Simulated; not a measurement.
# C₂H₉AlSi₂: a spread of methods and bases, part 2 of 2

Gaussian basis; the settings change from run to run. Earlier steps stand in the parts before.

### 9 revPBE0/aug-pcseg-2

Options: D3(BJ) dispersion.

Input file in.yaml:

```yaml
crystal:
  periodic: [false, false, false]
  atoms:
    - {symbol: C, position_ang: [0.326283, 1.399806, 1.946133]}
    - {symbol: C, position_ang: [0.625331, 1.217975, 0.462135]}
    - {symbol: Si, position_ang: [0.124611, -0.476585, -0.198273]}
    - {symbol: Al, position_ang: [-1.717206, -1.913988, -0.734294]}
    - {symbol: Si, position_ang: [-0.020276, -1.335477, -2.356511]}
    - {symbol: H, position_ang: [0.632690, 2.389958, 2.294318]}
    - {symbol: H, position_ang: [0.853437, 0.659236, 2.552600]}
    - {symbol: H, position_ang: [-0.741101, 1.290276, 2.153003]}
    - {symbol: H, position_ang: [1.694335, 1.345644, 0.261524]}
    - {symbol: H, position_ang: [0.105994, 1.972938, -0.135703]}
    - {symbol: H, position_ang: [0.867815, -1.574613, 0.519729]}
    - {symbol: H, position_ang: [-3.032999, -2.720636, -0.360568]}
    - {symbol: H, position_ang: [1.058902, -1.934747, -3.193462]}
    - {symbol: H, position_ang: [-0.790713, -0.348987, -3.181830]}
basis:
  gaussian: {orbitals: aug-pcseg-2}
hamiltonian: {xc: {name: revPBE0}, dispersion: d3bj}
output: {forces: true}
```

Command:

```
dft run in.yaml --threads 4 --pin off --events-out ev --progress --plain --max-ram 10444MiB
```

The log of the run:

```text
Functional definition: revPBE0
  name "revPBE0"
  cite "Zhang & Yang, Phys. Rev. Lett. 80, 890 (1998) doi:10.1103/PhysRevLett.80.890"
  cite "Adamo & Barone, J. Chem. Phys. 110, 6158 (1999) doi:10.1063/1.478522"
  cite "Perdew, Burke & Ernzerhof, Phys. Rev. Lett. 77, 3865 (1996) doi:10.1103/PhysRevLett.77.3865"
  parameter a = 0.25
  parameter kappa = 1.245
  parameter beta = 0.06672455060314922
  exchange = (1 - a)*pbe_x(kappa = kappa, mu = beta*pi^2/3) + a*exact_x
  correlation = pbe_c(beta = beta)
1983 factors; their error is unknown
mean field evaluation 1: about -24558.5003 eV, gradient 6.2e1 eV
mean field evaluation 2: about -24546.1229 eV, gradient 8.6e1 eV
mean field evaluation 4: about -24568.2486 eV, gradient 6.2e0 eV
mean field evaluation 8: about -24568.3633 eV, gradient 7.1e-2 eV
mean field evaluation 16: about -24568.4535 eV, gradient 2.0e-4 eV
mean field -24568.45348118 eV, -902.8740123374 hartree, gradient 5.6e-5 eV, S^2 0.000000; 0 other end points of the search recorded, 0 dependent functions left out
the calculation of the forces begins
reference -24568.45356503 eV, -902.8740154189 hartree; 31, 31 occupied and 418, 418 virtual orbitals, 1983 factors
Total energy: -24569.15743770 eV, -902.8998822624 hartree
Atom 0 at     0.326283     1.399806     1.946133 Å, force    -0.027311     0.015476     0.138133 eV/Å
Atom 1 at     0.625331     1.217975     0.462135 Å, force     0.043310     0.057977    -0.107847 eV/Å
Atom 2 at     0.124611    -0.476585    -0.198273 Å, force     0.012211    -0.017551     0.033298 eV/Å
Atom 3 at    -1.717206    -1.913988    -0.734294 Å, force    -0.073741    -0.038606     0.024131 eV/Å
Atom 4 at    -0.020276    -1.335477    -2.356511 Å, force     0.035341    -0.007762    -0.063127 eV/Å
Atom 5 at     0.632690     2.389958     2.294318 Å, force    -0.005113    -0.017131    -0.008568 eV/Å
Atom 6 at     0.853437     0.659236     2.552600 Å, force    -0.010789     0.013698    -0.018515 eV/Å
Atom 7 at    -0.741101     1.290276     2.153003 Å, force     0.025132     0.000678    -0.010019 eV/Å
Atom 8 at     1.694335     1.345644     0.261524 Å, force    -0.019180    -0.000747     0.005310 eV/Å
Atom 9 at     0.105994     1.972938    -0.135703 Å, force     0.010197    -0.014480     0.013991 eV/Å
Atom 10 at     0.867815    -1.574613     0.519729 Å, force     0.006696    -0.002435     0.002816 eV/Å
Atom 11 at    -3.032999    -2.720636    -0.360568 Å, force     0.002647     0.002461    -0.000284 eV/Å
Atom 12 at     1.058902    -1.934747    -3.193462 Å, force     0.008755    -0.004689    -0.002552 eV/Å
Atom 13 at    -0.790713    -0.348987    -3.181830 Å, force    -0.008156     0.013111    -0.006768 eV/Å
Dipole moment:    -0.063689     0.151399     0.191368 e Å
```

Wall time 21 s (4 threads, shared host); peak memory 2.6 GiB.

Largest force 0.142 eV/Å, dipole 1.21 D.

### 10 SPW92/def2-mTZVP

Set apart from the defaults: density fitting with cc-pVTZ-jkfit.

in.yaml: that of step 9 with these lines changed.

```diff
@@ -18,4 +18,3 @@
 basis:
-  gaussian: {orbitals: aug-pcseg-2}
-hamiltonian: {xc: {name: revPBE0}, dispersion: d3bj}
-output: {forces: true}
+  gaussian: {orbitals: def2-mTZVP, fitting: {mean_field: cc-pVTZ-jkfit}}
+hamiltonian: {xc: {name: SPW92}}
```

Launched as before.

The log of the run:

```text
Functional definition: SPW92
  name "SPW92"
  cite "Dirac, Proc. Camb. Phil. Soc. 26, 376 (1930) doi:10.1017/S0305004100016108"
  cite "Slater, Phys. Rev. 81, 385 (1951) doi:10.1103/PhysRev.81.385"
  cite "Perdew & Wang, Phys. Rev. B 45, 13244 (1992) doi:10.1103/PhysRevB.45.13244"
  exchange = slater_x
  correlation = pw_c
791 factors; integrals over basis functions are off by at most 2.9e-1 eV
mean field evaluation 1: about -24443.9611 eV, gradient 7.7e1 eV
mean field evaluation 2: about -24338.3905 eV, gradient 1.7e2 eV
mean field evaluation 4: about -24458.1191 eV, gradient 1.7e1 eV
mean field evaluation 8: about -24459.1490 eV, gradient 2.7e-1 eV
mean field evaluation 16: about -24459.1464 eV, gradient 9.3e-5 eV
mean field -24459.14641280 eV, -898.8570516654 hartree, gradient 2.1e-5 eV, S^2 0.000000; 0 other end points of the search recorded, 0 dependent functions left out
reference -24459.14646882 eV, -898.8570537243 hartree; 31, 31 occupied and 100, 100 virtual orbitals, 791 factors
Total energy: -24459.14646882 eV, -898.8570537243 hartree
```

It took 0.85 s on 4 threads, shared host.

### 11 The runs in one table

| level | charge | multiplicity | geometry | functions | energy (eV) | time |
| --- | --- | --- | --- | --- | --- | --- |
| B3LYP/def2-SVPD | 1 | 2 | shaken, point charge | 184 | -24555.698 | 30 s |
| PBEsol/cc-pVTZ-DK | 0 | 1 | relaxed, point charge | 288 | -24551.518 | 2.5 s |
| PBEsol/STO-3G | 0 | 1 | relaxed | 46 | -24214.711 | 0.7 s |
| SPW92/aug-cc-pVDZ | 1 | 2 | shaken | 208 | -24443.013 | 4.4 s |
| wB97/def2-SVPD | 0 | 1 | relaxed | 184 | -24603.126 | 24 s |
| wB97M-V/6-31G* | 0 | 1 | shaken | 105 | -24599.323 | 7 s |
| SVWN5/def2-SVP | 0 | 1 | relaxed | 127 | -24450.124 | 5.5 s |
| revPBE0/aug-pcseg-2 | 0 | 1 | relaxed | 449 | -24569.157 | 21 s |
| SPW92/def2-mTZVP | 0 | 1 | relaxed | 131 | -24459.146 | 0.85 s |

### 12 What came out

The summary covers parts 1 to 2.

| quantity | value |
| --- | --- |
| runs | 9 |
| quickest | PBEsol/STO-3G, 0.7 s |
| slowest | B3LYP/def2-SVPD, 30 s |
| spread of total energies, same state and geometry | 388.4 eV |
| dipole, same state and geometry | 1.21 to 1.23 D |

In words: B3LYP/def2-SVPD took 42 times as long as PBEsol/STO-3G. The jobs differ in tasks and options as well as level. Total energies at one charge and spin differ by 388 eV between levels, so only differences within one level mean anything. Some of these runs are scalar-relativistic and others not, which shifts the totals of all-electron atoms past neon by eV; core potentials, where a basis has them, take the core out of the total altogether. At the PBE0-D4/def2-TZVP geometry and in the same state, runs without warnings or point charges leave forces up to 0.86 eV/Å (SVWN5/def2-SVP).
